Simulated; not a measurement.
# Co3NiGe4: further runs on a relaxed guess, part 3 of 4

Aim: for this structure of Co3NiGe4, compute bands, density of states and charges, tighten the relaxation, compute its phonons and repeat the electronic structure at other levels of theory.

DFT PBE, scalar-relativistic, plane waves, PAW. Earlier steps stand in the parts before.

### 4 Phonons at the zone centre

File input.yaml:

```yaml
crystal:
  lattice:
    - [3.2903474714, 1.8996829983, 2.6965176444]
    - [-3.2903474714, 1.8996829983, 2.6965176444]
    - [0.0, -3.7993659966, 2.6965176444]
  atoms:
    - { symbol: Co, position: [0.8599315761, 0.3660109283, 0.1351265738] }
    - { symbol: Co, position: [0.1351265738, 0.8599315761, 0.3660109283] }
    - { symbol: Co, position: [0.3660109283, 0.1351265738, 0.8599315761] }
    - { symbol: Ni, position: [0.6373209707, 0.6373209707, 0.6373209707] }
    - { symbol: Ge, position: [0.3371545004, 0.3371545004, 0.3371545004] }
    - { symbol: Ge, position: [0.1610451671, 0.6600626654, 0.8433476183] }
    - { symbol: Ge, position: [0.8433476183, 0.1610451671, 0.6600626654] }
    - { symbol: Ge, position: [0.6600626654, 0.8433476183, 0.1610451671] }
basis:
  ecutwfc: 420
kpoints:
  mp_grid: { grid: [12, 12, 12] }
hamiltonian:
  xc: pbe
scf:
  occupations: { method: fermi_dirac, width: 0.15 }
output:
  eigenvalues: true
phonons:
  method: dfpt
  eigenvectors: true
```

Run with:

```bash
> dft run input.yaml --threads 4 --pin off --max-ram 8192MiB --backend cpu --events-out ev --progress --plain --runs-dir out
```

What it wrote:

```text
Warning: RAYON_NUM_THREADS=4 ignored (pool sized by the plan → 4); use --threads N
band count auto-derived: 76 (N_el = 125.0; filled up to band 63; 75 by the electrons, moments and atoms)
Engine: dft, aarch64-unknown-linux-gnu
Pseudopotentials: kind: paw
Pseudopotential: Co, paw, valence charge 17, recommended cutoff 420 eV (normal), Co.paw
Pseudopotential: Ni, paw, valence charge 18, recommended cutoff 420 eV (normal), Ni.paw
Pseudopotential: Ge, paw, valence charge 14, recommended cutoff 420 eV (normal), Ge.paw
Functional definition: PBE
  parameter kappa = 0.804
  parameter beta = 0.06672455060314922
  exchange = pbe_x(kappa = kappa, mu = beta*pi^2/3)
  correlation = pbe_c(beta = beta)
Crystal: 8 atoms, lattice volume = 101.129 Å³
Basis set: ecut = 420 eV, 1935 PW (Γ), exchange–correlation on 64×64×64 points (8 copies of the dense FFT grid, shifted against one another)
Bands: 76, of which v1, the nominal top of the filled ones, is band 63 counted from 1 (62 counted from 0)
Symmetry: 3 space group operations
k-points: 868 of 1728 (irreducible under 1 space group operation, time reversal used)
Non-local potential: Co, projectors of the file, l = 0: 3, l = 1: 2, l = 2: 3, l = 3: 1
Non-local potential: Ni, projectors of the file, l = 0: 3, l = 1: 2, l = 2: 3, l = 3: 1
Non-local potential: Ge, projectors of the file, l = 0: 2, l = 1: 2, l = 2: 3, l = 3: 1
PAW form: soft (Blöchl's): semilocal exchange-correlation on the pseudo side does not see the compensation charge
PAW one-centre angular grid: Co, 590 points (default); XC on 64 Gauss nodes
PAW one-centre angular grid: Ni, 590 points (default); XC on 64 Gauss nodes
PAW one-centre angular grid: Ge, 590 points (default); XC on 64 Gauss nodes
Initial density: superposition of atomic densities (neutral atoms: chi_scale 0, normalization atom), corrected by the library's trained network
Initial wavefunctions: pseudopotential atomic-orbital guess
Functional: x = pbe(κ = 0.804, μ = 0.2195149727645171), c = pbe(β = 0.06672455060314922)
SCF iter   1: F=—  HF=-38399.763237 eV  |F-HF|=—  |Δ(HF+E_count)|=         —  Δρ=5.07e-3  dr2=1.21e-2  ethr=1.77e-3  ⟨swp⟩=5.3  Hψ=203161  notcnv=0  defer=684
preconditioner: auto → Kerker (q_TF=auto, 2.826 Å⁻¹)  [metal: Δε(μ)=0.003 eV  Ē_g=16.693 eV  σ=0.150 eV  W_gap=0.00  n_scr=32 (ndim 8)  ℏωp=35.6 eV  f_vac=0.000  D(μ)=3.78/eV (n_scr^D=26)]
SCF iter   2: F=—  HF=-38399.763770 eV  |F-HF|=—  |Δ(HF+E_count)|=   5.33e-4  Δρ=2.36e-3  dr2=3.06e-3  ethr=9.68e-6  ⟨swp⟩=2.0  Hψ=129908  notcnv=0  defer=684
SCF iter   3: F=—  HF=-38399.764070 eV  |F-HF|=—  |Δ(HF+E_count)|=   3.00e-4  Δρ=5.93e-4  dr2=3.71e-4  ethr=2.45e-6  ⟨swp⟩=1.0  Hψ=64569  notcnv=0  defer=684
SCF iter   4: F=—  HF=-38399.764075 eV  |F-HF|=—  |Δ(HF+E_count)|=   5.22e-6  Δρ=1.57e-4  dr2=4.28e-5  ethr=2.97e-7  ⟨swp⟩=2.0  Hψ=109175  notcnv=0  defer=684
SCF iter   5: F=—  HF=-38399.764074 eV  |F-HF|=—  |Δ(HF+E_count)|=   1.38e-6  Δρ=7.79e-5  dr2=6.91e-6  ethr=3.42e-8  ⟨swp⟩=2.1  Hψ=85181  notcnv=0  defer=684
SCF iter   6: F=—  HF=-38399.764067 eV  |F-HF|=—  |Δ(HF+E_count)|=   6.48e-6  Δρ=2.32e-5  dr2=9.33e-7  ethr=5.53e-9  ⟨swp⟩=2.0  Hψ=94207  notcnv=0  defer=684
SCF iter   7: F=—  HF=-38399.764067 eV  |F-HF|=—  |Δ(HF+E_count)|=   2.34e-7  Δρ=1.62e-5  dr2=2.41e-7  ethr=7.47e-10  ⟨swp⟩=2.0  Hψ=97154  notcnv=0  defer=684
SCF iter   8: F=—  HF=-38399.764067 eV  |F-HF|=—  |Δ(HF+E_count)|=   1.26e-8  Δρ=5.99e-6  dr2=2.56e-8  ethr=1.93e-10  ⟨swp⟩=3.0  Hψ=121895  notcnv=0  defer=684
SCF iter   9: F=—  HF=-38399.764067 eV  |F-HF|=—  |Δ(HF+E_count)|=   4.29e-9  Δρ=1.55e-6  dr2=2.63e-9  ethr=2.05e-11  ⟨swp⟩=2.0  Hψ=115467  notcnv=0  defer=684
SCF iter  10: F=—  HF=-38399.764067 eV  |F-HF|=—  |Δ(HF+E_count)|=  5.09e-11  Δρ=1.00e-6  dr2=8.51e-10  ethr=2.10e-12  ⟨swp⟩=2.0  Hψ=117373  notcnv=0  defer=684
SCF iter  11: F=—  HF=-38399.764067 eV  |F-HF|=—  |Δ(HF+E_count)|=  2.91e-11  Δρ=1.61e-7  dr2=3.27e-11  ethr=1.00e-12  ⟨swp⟩=1.0  Hψ=64569  notcnv=0  defer=684
SCF iter  12: F=-38399.764067 eV  HF=-38399.764067 eV  |F-HF|=0.00e0  |Δ(HF+E_count)|=  1.46e-11  Δρ=7.68e-8  dr2=6.53e-12  ethr=1.00e-12  ⟨swp⟩=8.8  Hψ=327595  notcnv=0
SCF 1 converged in 12 iterations: F = -38399.764067 eV  dr2 = 6.53e-12
DFPT response loops at Γ: preconditioner auto → Kerker (q_TF=auto, 2.826 Å⁻¹) (partly filled bands, converged f_vac=0.000); β = 1.00, the filter's whole step (`scf.mixing.beta` (0.50) is not read by the response loops under this deck's `scf.mixing.preconditioner`; to damp them name `kerker` or `kerker_dos`, under which they read `scf.mixing.beta`, and type it under 1.00, their step now; both keys bind the ground state too); Broyden in place of MSR1
the run's response loops start from zero, take more passes and end by a threshold: the memory limit or budget leaves too little room for the subspace of the ground state's own states beside the solves, or none could be made (phonons.method)
```

Run time: 34 min. Hardware: 4 threads of Arm Neoverse V2, shared host.

It was stopped at the time limit.

[end of part 3 of 4]
